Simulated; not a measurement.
**MgRh: response to strain**

MgRh is deformed so: equal xy, yz and zx engineering shear strains of -1 %. What stress and forces result, by LAPW, PAW and all-electron datasets made for the crystal?

Program: an electronic-structure code. Level of theory: DFT LDA, scalar-relativistic. These are calculated values, not measurements.

**1. The structure to begin with**

The structure is cubic, space group Pm-3m (No. 221). Conventional cell: a = 3.099 Å, b = 3.099 Å, c = 3.099 Å, α = 90.00°, β = 90.00°, γ = 90.00°. Mg (site symmetry m-3m) is surrounded by 8 Rh at 2.68 Å. Rh (site symmetry m-3m) is surrounded by 8 Mg at 2.68 Å.

As a file:

```
CELL_PARAMETERS angstrom
3.09920 0.00000 0.00000
0.00000 3.09920 0.00000
0.00000 0.00000 3.09920
ATOMIC_POSITIONS crystal
Mg 0.00000 0.00000 0.00000
Rh 0.50000 0.50000 0.50000
```

Atoms are numbered in the order of the input: Mg1, Rh2.

**2. After the deformation**

Space group Pm-3m before, R-3m after.

**3. All-electron LAPW**

input.yaml reads:

```yaml
crystal:
  lattice:
    - [3.0992, -0.015496, -0.015496]
    - [-0.015496, 3.0992, -0.015496]
    - [-0.015496, -0.015496, 3.0992]
  atoms:
    - { symbol: Mg, position: [0.0, 0.0, 0.0] }
    - { symbol: Rh, position: [0.5, 0.5, 0.5] }
kpoints:
  mp_grid: { grid: [13, 13, 13] }
  band_path:
    path:
      - [0.0, 0.0, 0.0]
      - [0.5, 0.0, 0.0]
      - [0.5, -0.5, 0.5]
      - [0.4901240068, -0.5098759932, 0.4901240068]
      - [0.4901240068, 0.4901240068, 0.4901240068]
      - [0.0, 0.0, 0.0]
      - [0.5, -0.5, 0.0]
    npoints: 5
scf:
  occupations: { method: fermi_dirac, width: 0.05 }
hamiltonian:
  xc: lda
  pseudopotentials: { kind: all_electron, lapw: { basis_error: 0.00025 } }
output:
  forces: true
  stress: true
  eigenvalues: true
```

Launch:

```bash
$ dft run input.yaml --threads 1 --pin off --max-ram 3072MiB --backend cpu --events-out ev --progress --plain --runs-dir out
```

Log, shortened:

```text
LAPW: plane waves up to 8.449 Å⁻¹, error target 2.5e-4 eV per atom; small_component_spin mean_spin; Mg in spheres of 1.214 Å, 10 of its electrons in bands, Dirac shells []; Rh in spheres of 1.443 Å, 27 of its electrons in bands, Dirac shells []
[...]
Pseudopotentials: kind: all_electron
Pseudopotential: Mg, LAPW, valence charge 10, Koelling and Harmon's equation, gaussian nucleus
Pseudopotential: Rh, LAPW, valence charge 27, Koelling and Harmon's equation, gaussian nucleus
Functional definition: SPW92
[...]
Crystal: 2 atoms, lattice volume = 29.766 Å³
Basis set: ecut = 271.99973094365765 eV, 305 PW (Γ), exchange–correlation at level 2
Bands: 23, of which v1, the nominal top of the filled ones, is band 19 counted from 1 (18 counted from 0)
Symmetry: 12 space group operations
Space group: R-3m (ITA 166), of the structure as read, at distance tolerance 3.1e-5 Å
k-points: 231 of 2197
[...]
SCF iter   1: F=—  HF=-135493.514690 eV  |F-HF|=—  |Δ(HF+E_count)|=         —  Δρ=1.95e-2  dr2=6.08e-2  ethr=1.63e-4  ⟨swp⟩=3.0  Hψ=36374  notcnv=0
[...]
the basis was enlarged: its passes take 1.3 MiB over the memory plan, 1 of 1 planned eigensolver slots
[...]
SCF iter   7: F=-135493.239219 eV  HF=-135493.239219 eV  |F-HF|=1.48e-9  |Δ(HF+E_count)|=   1.52e-7  Δρ=2.06e-6  dr2=7.41e-10  ethr=2.69e-10  ⟨swp⟩=2.0  Hψ=14949  notcnv=0
[...]
NSCF: frozen V_eff on 31 k-points
SCF converged after 7 iterations
Free energy (F): -135493.239219 eV
[...]
E sigma→0 (E₀):  -135493.233684 eV
Entropy (-TS):   -0.011070 eV (-5.535 meV/atom)
Fermi energy:    14.406596 eV
[...]
--- Forces (eV/Å), atoms counted from 1 ---
  atom   1  Mg     0.00000000    -0.00000000     0.00000000
  atom   2  Rh     0.00000000    -0.00000000     0.00000000
[...]
--- Stress (GPa, compression-positive) ---
       -6.210565       0.793102       0.793102
        0.793102      -6.210565       0.793102
        0.793102       0.793102      -6.210565
  P = ⅓ Tr σ = -6.2106 GPa (-62.106 kbar)
--- Band table (eV; the first three rows and the last of 231) ---
  k-point 0: bands = ["-281.1184", "-281.1184", "-281.0688", "-281.0666", "-281.0666", "-62.6714", "-58.8556", "-30.6253", "-30.6170", "-30.6170", "-26.2707", "-26.2687", "-26.2687", "7.4130", "11.5097", "11.5097", "14.2065", "14.2530", "14.2530", "22.6471", "22.6633", "22.6633", "25.9324"]
[...]
```

It took 36 s on 1 thread of Intel Xeon Platinum 8488C (Sapphire Rapids), shared host; peak memory 0.79 GiB.

Read from it: pressure -6.21 GPa; no gap.

**4. Frozen-core PAW**

input.yaml reads:

```yaml
crystal:
  lattice:
    - [3.0992, -0.015496, -0.015496]
    - [-0.015496, 3.0992, -0.015496]
    - [-0.015496, -0.015496, 3.0992]
  atoms:
    - { symbol: Mg, position: [0.0, 0.0, 0.0] }
    - { symbol: Rh, position: [0.5, 0.5, 0.5] }
kpoints:
  mp_grid: { grid: [13, 13, 13] }
scf:
  occupations: { method: fermi_dirac, width: 0.05 }
hamiltonian:
  xc: lda
  pseudopotentials: { kind: paw }
output:
  forces: true
  stress: true
  eigenvalues: true
  efg: { contact_densities: true }
  write_density: true
  write_potential: true
  elf: true
  volumetric_format: npy
```

Launch:

```bash
$ dft run input.yaml --threads 1 --pin off --max-ram 3072MiB --backend cpu --events-out ev --progress --plain --runs-dir out
```

Log:

```text
Rh: output.efg is read without spin–orbit coupling, which moves field gradients at and beside such atoms by some per cent and up to a factor of two; PAW files take it under magnetization.noncollinear and magnetization.spin_orbit
Engine: dft
Pseudopotentials: kind: paw
Pseudopotential: Mg, paw, valence charge 10, recommended cutoff 420 eV (normal)
Pseudopotential: Rh, paw, valence charge 17, recommended cutoff 420 eV (normal)
Functional definition: SPW92
  exchange = slater_x
  correlation = pw_c
Crystal: 2 atoms, lattice volume = 29.766 Å³
Basis set: ecut = 420 eV, 587 PW (Γ)
Bands: 18, of which v1, the nominal top of the filled ones, is band 14 counted from 1 (13 counted from 0)
Symmetry: 12 space group operations
Space group: R-3m (ITA 166), of the structure as read, at distance tolerance 3.1e-5 Å
k-points: 231 of 2197
Non-local potential: Mg, projectors of the file, l = 0: 3, l = 1: 2, l = 2: 1
Non-local potential: Rh, projectors of the file, l = 0: 3, l = 1: 2, l = 2: 2, l = 3: 1
PAW form: soft (Blöchl's): semilocal exchange-correlation on the pseudo side does not see the compensation charge
PAW frozen core: Mg, regenerated for the run's functional, and the local potential with it (the file was generated under x = pbe(κ = 0.804, μ = 0.2195149727645171), c = pbe(β = 0.06672455060314922))
PAW frozen core: Rh, regenerated for the run's functional, and the local potential with it (the file was generated under x = pbe(κ = 0.804, μ = 0.2195149727645171), c = pbe(β = 0.06672455060314922))
PAW one-centre angular grid: Mg, 110 points (default); XC on 64 Gauss nodes
PAW one-centre angular grid: Rh, 590 points (default); XC on 64 Gauss nodes
Initial density: superposition of atomic densities (neutral atoms: chi_scale 0, normalization atom), corrected by the library's trained network
Initial wavefunctions: pseudopotential atomic-orbital guess
Functional: x = slater, c = lda
SCF iter   1: F=—  HF=-8181.059437 eV  |F-HF|=—  |Δ(HF+E_count)|=         —  Δρ=8.80e-3  dr2=1.09e-2  ethr=1.77e-3  ⟨swp⟩=5.3  Hψ=18426  notcnv=0
preconditioner: auto → none  [metal: Δε(μ)=0.034 eV  Ē_g=8.899 eV  σ=0.050 eV  W_gap=0.17  n_scr=6 (ndim 8)  ℏωp=22.6 eV  f_vac=0.000  D(μ)=1.28/eV (n_scr^D=6)  sad-step TF]
SCF iter   2: F=—  HF=-8181.054882 eV  |F-HF|=—  |Δ(HF+E_count)|=   4.55e-3  Δρ=4.19e-3  dr2=2.77e-3  ethr=4.02e-5  ⟨swp⟩=2.0  Hψ=9809  notcnv=0  defer=29
SCF iter   3: F=—  HF=-8181.054034 eV  |F-HF|=—  |Δ(HF+E_count)|=   8.48e-4  Δρ=6.38e-4  dr2=3.61e-5  ethr=1.03e-5  ⟨swp⟩=2.0  Hψ=6671  notcnv=0  defer=29
SCF iter   4: F=—  HF=-8181.054038 eV  |F-HF|=—  |Δ(HF+E_count)|=   3.83e-6  Δρ=1.57e-4  dr2=2.73e-6  ethr=1.34e-7  ⟨swp⟩=2.1  Hψ=7251  notcnv=0  defer=29
iter 5 did not close the SCF: its close was put off for the readings that it lacked (scf_convergence_deferred on its scf_iter line)
SCF iter   5: F=-8181.054039 eV  HF=-8181.054039 eV  |F-HF|=4.03e-8  |Δ(HF+E_count)|=   1.03e-6  Δρ=1.63e-5  dr2=7.17e-8  ethr=1.01e-8  ⟨swp⟩=2.1  Hψ=6038  notcnv=0  defer=29
SCF iter   6: F=-8181.054039 eV  HF=-8181.054039 eV  |F-HF|=2.04e-10  |Δ(HF+E_count)|=   1.10e-9  Δρ=1.18e-6  dr2=2.60e-10  ethr=2.66e-10  ⟨swp⟩=5.7  Hψ=23388  notcnv=0
SCF 1 converged in 6 iterations: F = -8181.054039 eV  dr2 = 2.60e-10
SCF converged after 6 iterations
Free energy (F): -8181.054039 eV
Harris-Foulkes:  -8181.054039 eV  (|F-HF|=2.04e-10)
Internal energy: -8181.042967 eV  (E = F + TS)
E sigma→0 (E₀):  -8181.048503 eV
Entropy (-TS):   -0.011072 eV (-5.536 meV/atom)
Fermi energy:    13.586991 eV
--- Per-component energies (eV) ---
  E_band       = -470.153339
  E_kinetic    = 653.603931
  E_local      = -3259.880821  (includes V_loc(G=0)·N_el)
  E_nonlocal   = 459.642743
  E_hartree    = 1148.522138
  E_xc         = -250.130773
  E_vxc        = -316.554852  (∫ρ·V_xc dr)
  E_paw        = -3736.108374  (= ΣΔE_a)
  E_vpaw       = -304.008744  (= ΣTr[D̂ρ^β])
  E_aug_tail   = 0.000781  (compensation charges beyond the density's cutoff)
  E_ewald      = -3197.465555
  E_core_change = 0.772962  (= ΣΔE_core)
  E_smearing   = -0.011072  (= −TS)
  E_closure    = 0.000000  (closes the sum)
  Σ components = -8181.054039   (vs F -8181.054039, Δ=0.00e0)
--- Forces (eV/Å), atoms counted from 1 ---
  atom   1  Mg     0.00000000     0.00000000    -0.00000000
  atom   2  Rh     0.00000000     0.00000000     0.00000000
  max |Σ_I F_I| component: 7.56e-29 eV/Å
--- Stress (GPa, compression-positive) ---
       -6.259187       0.791531       0.791531
        0.791531      -6.259187       0.791531
        0.791531       0.791531      -6.259187
  P = ⅓ Tr σ = -6.2592 GPa (-62.592 kbar)
--- PAW observables at the nuclei: V_zz in 10²¹ V/m², potentials from the cell's mean, atoms counted from 1 ---
  atom   1  Mg V_zz =    -0.055282   η = 0.0000   by run symmetry: allowed
            electrostatic potential = -1109.258177 V   contact ρ = 7717.715701 e/Å³
  atom   2  Rh V_zz =    +0.245578   η = 0.0000   by run symmetry: allowed
            electrostatic potential = -7021.240747 V   contact ρ = 786595.617598 e/Å³
--- Band table (eV; the first three rows and the last of 231) ---
  k-point 0: bands = ["-63.5059", "-59.6812", "-31.4627", "-31.4541", "-31.4541", "-27.1031", "-27.1012", "-27.1012", "6.5923", "10.6925", "10.6925", "13.3869", "13.4333", "13.4333", "21.8284", "21.8451", "21.8451", "25.1004"]
  k-point 1: bands = ["-63.5055", "-59.6812", "-31.4649", "-31.4565", "-31.4536", "-27.1041", "-27.1020", "-27.1013", "6.6975", "10.7184", "10.7415", "13.3262", "13.3622", "13.4305", "21.0841", "21.9899", "21.9987", "24.9606"]
  k-point 2: bands = ["-63.5046", "-59.6810", "-31.4773", "-31.4569", "-31.4520", "-27.1086", "-27.1027", "-27.1014", "7.0061", "10.7915", "10.8752", "13.1407", "13.1743", "13.4495", "19.6560", "22.4277", "22.4309", "24.5835"]
  k-point 230: bands = ["-63.4885", "-59.6767", "-31.5313", "-31.5264", "-31.5262", "-27.1282", "-27.1262", "-27.1259", "10.4898", "10.5370", "10.5705", "14.2165", "14.2225", "17.5887", "18.1906", "18.3679", "20.9717", "22.7876"]
```

It took 6.3 s on 1 thread of Intel Xeon Platinum 8488C (Sapphire Rapids), shared host; peak memory 0.46 GiB.

In short: pressure -6.26 GPa; no gap; Vzz Mg1 -0.06 (η = 0.00), Rh2 0.25 (η = 0.00) (10²¹ V/m²).

The fields are shown in the conventional cell of this run's space group, carried over from its grid by interpolation.

Density in a lattice plane of the grid's cell (edges 4.40 and 5.31 Å, at 0.000 of the third edge), which holds Mg and Rh.

Values in e/Å³, 12 rows by 10 columns:
```
 7.88  1.76  0.17  0.17  0.22  0.25  0.22  0.17  0.17  1.76
 0.25  0.17  0.15  0.18  0.24  0.29  0.24  0.18  0.15  0.17
 0.27  0.23  0.18  0.18  0.22  0.25  0.22  0.18  0.18  0.23
 1.47  0.82  0.31  0.19  0.17  0.18  0.17  0.19  0.31  0.82
 8.63  4.51  0.81  0.23  0.15  0.14  0.15  0.23  0.81  4.51
15.27  8.53  1.45  0.27  0.15  0.13  0.15  0.27  1.45  8.53
 8.63  4.51  0.81  0.23  0.15  0.14  0.15  0.23  0.81  4.51
 1.47  0.82  0.31  0.19  0.17  0.18  0.17  0.19  0.31  0.82
 0.27  0.23  0.18  0.18  0.22  0.25  0.22  0.18  0.18  0.23
 0.25  0.17  0.15  0.18  0.24  0.29  0.24  0.18  0.15  0.17
 7.88  1.76  0.17  0.17  0.22  0.25  0.22  0.17  0.17  1.76
31.33  7.84  0.23  0.16  0.20  0.23  0.20  0.16  0.23  7.84
```
Columns run along the first of these edges and rows up along the second, over one cell in 10 and 12 even steps from the bottom left corner. Atoms in the plane (fractional): Mg at (0.00, 0.00), Rh at (1.00, 0.50).

ELF in the same plane.

Ten even steps from '0' (0.07) to '9' (0.78):
```
34410133333333310144
43200233222223320023
00001333222223331000
11123333333333333211
33333333333333333333
33222333333333332223
65422233332333322245
98742233333333322478
99864223333333224689
99974223333333224799
99864223333333224689
98742233333333322478
65422233332333322245
33222333333333332223
33333333333333333333
11123333333333333211
00001333222223331000
43200233222223320023
34410133333333310144
12420133333333310242
```
Columns run along the first of these edges and rows up along the second, over one cell in 20 and 20 even steps from the bottom left corner. Atoms in the plane (fractional): Mg at (0.00, 0.00), Rh at (1.00, 0.50).

Both are smooth fields of the valence electrons: close to the nuclei they are not physical.

**5. All-electron PAW on datasets made for the crystal**

Changes to input.yaml since step 4:

```diff
@@ -14,3 +14,3 @@
   xc: lda
-  pseudopotentials: { kind: paw }
+  pseudopotentials: { kind: all_electron, datasets: crystal }
 output:
@@ -20,5 +20 @@
   efg: { contact_densities: true }
-  write_density: true
-  write_potential: true
-  elf: true
-  volumetric_format: npy
```

Launch:

```bash
$ dft run input.yaml --threads 1 --pin off --max-ram 3072MiB --backend cpu --events-out ev --progress --plain --runs-dir out
```

Log, shortened:

```text
[...]
Rh: output.efg is read without spin–orbit coupling, which moves field gradients at and beside such atoms by some per cent and up to a factor of two; PAW files take it under magnetization.noncollinear and magnetization.spin_orbit
[...]
Pseudopotentials: kind: all_electron
Pseudopotential: Mg, paw, valence charge 10, recommended cutoff 260 eV (normal), Koelling and Harmon's equation, gaussian nucleus
Pseudopotential: Rh, paw, valence charge 17, recommended cutoff 260 eV (normal), Koelling and Harmon's equation, gaussian nucleus
Functional definition: SPW92
[...]
Crystal: 2 atoms, lattice volume = 29.766 Å³
Basis set: ecut = 260 eV, 257 PW (Γ)
Bands: 18, of which v1, the nominal top of the filled ones, is band 14 counted from 1 (13 counted from 0)
Symmetry: 12 space group operations
Space group: R-3m (ITA 166), of the structure as read, at distance tolerance 3.1e-5 Å
[...]
  atom   1  Mg     0.00000000    -0.00000000    -0.00000000
  atom   2  Rh    -0.00000000    -0.00000000     0.00000000
[...]
--- Stress (GPa, compression-positive) ---
       -6.209197       0.793171       0.793171
        0.793171      -6.209197       0.793171
        0.793171       0.793171      -6.209197
  P = ⅓ Tr σ = -6.2092 GPa (-62.092 kbar)
--- PAW observables at the nuclei: V_zz in 10²¹ V/m², potentials from the cell's mean, atoms counted from 1 ---
  atom   1  Mg V_zz =    -0.068080   η = 0.0000   by run symmetry: allowed
            electrostatic potential = -1107.294572 V   contact ρ = 7721.975078 e/Å³
  atom   2  Rh V_zz =    +0.248225   η = 0.0000   by run symmetry: allowed
            electrostatic potential = -7017.126232 V   contact ρ = 786607.747741 e/Å³
--- Band table (eV; the first three rows and the last of 231) ---
  k-point 0: bands = ["-62.6714", "-58.8554", "-30.6253", "-30.6170", "-30.6170", "-26.2706", "-26.2685", "-26.2685", "7.4130", "11.5097", "11.5097", "14.2066", "14.2530", "14.2530", "22.6471", "22.6633"]
[...]
```

Wall time 21 s (1 thread of Intel Xeon Platinum 8488C (Sapphire Rapids), shared host); peak memory 0.69 GiB.

Read from it: pressure -6.21 GPa; no gap; Vzz Mg1 -0.07 (η = 0.00), Rh2 0.25 (η = 0.00) (10²¹ V/m²).

**6. Side by side**

Stress (GPa, compression positive):

```tsv
method	xx	yy	zz	yz	xz	xy
LAPW	-6.21	-6.21	-6.21	0.79	0.79	0.79
PAW	-6.26	-6.26	-6.26	0.79	0.79	0.79
crystal datasets	-6.21	-6.21	-6.21	0.79	0.79	0.79
```

| method | pressure (GPa) | Vzz Mg1 (10²¹ V/m²) | Vzz Rh2 (10²¹ V/m²) | SCF cycles, all passes |
| --- | --- | --- | --- | --- |
| LAPW | -6.21 | – | – | 7 |
| PAW | -6.26 | -0.06 | 0.25 | 6 |
| crystal datasets | -6.21 | -0.07 | 0.25 | 11 |

**7. Results**

| quantity | value |
| --- | --- |
| pressure | LAPW -6.21, PAW -6.26, crystal datasets -6.21 GPa |
| largest shear or deviatoric stress (LAPW) | 0.79 GPa |

What this shows: The largest part of the stress beyond the pressure is 0.79 GPa in size; the atoms are carried along and not relaxed. No run of the undeformed cell stands beside it, so the pressure holds what the given cell had before the change. PAW: stress within 0.05 GPa of LAPW. Crystal datasets: stress within 0.01 GPa of LAPW.
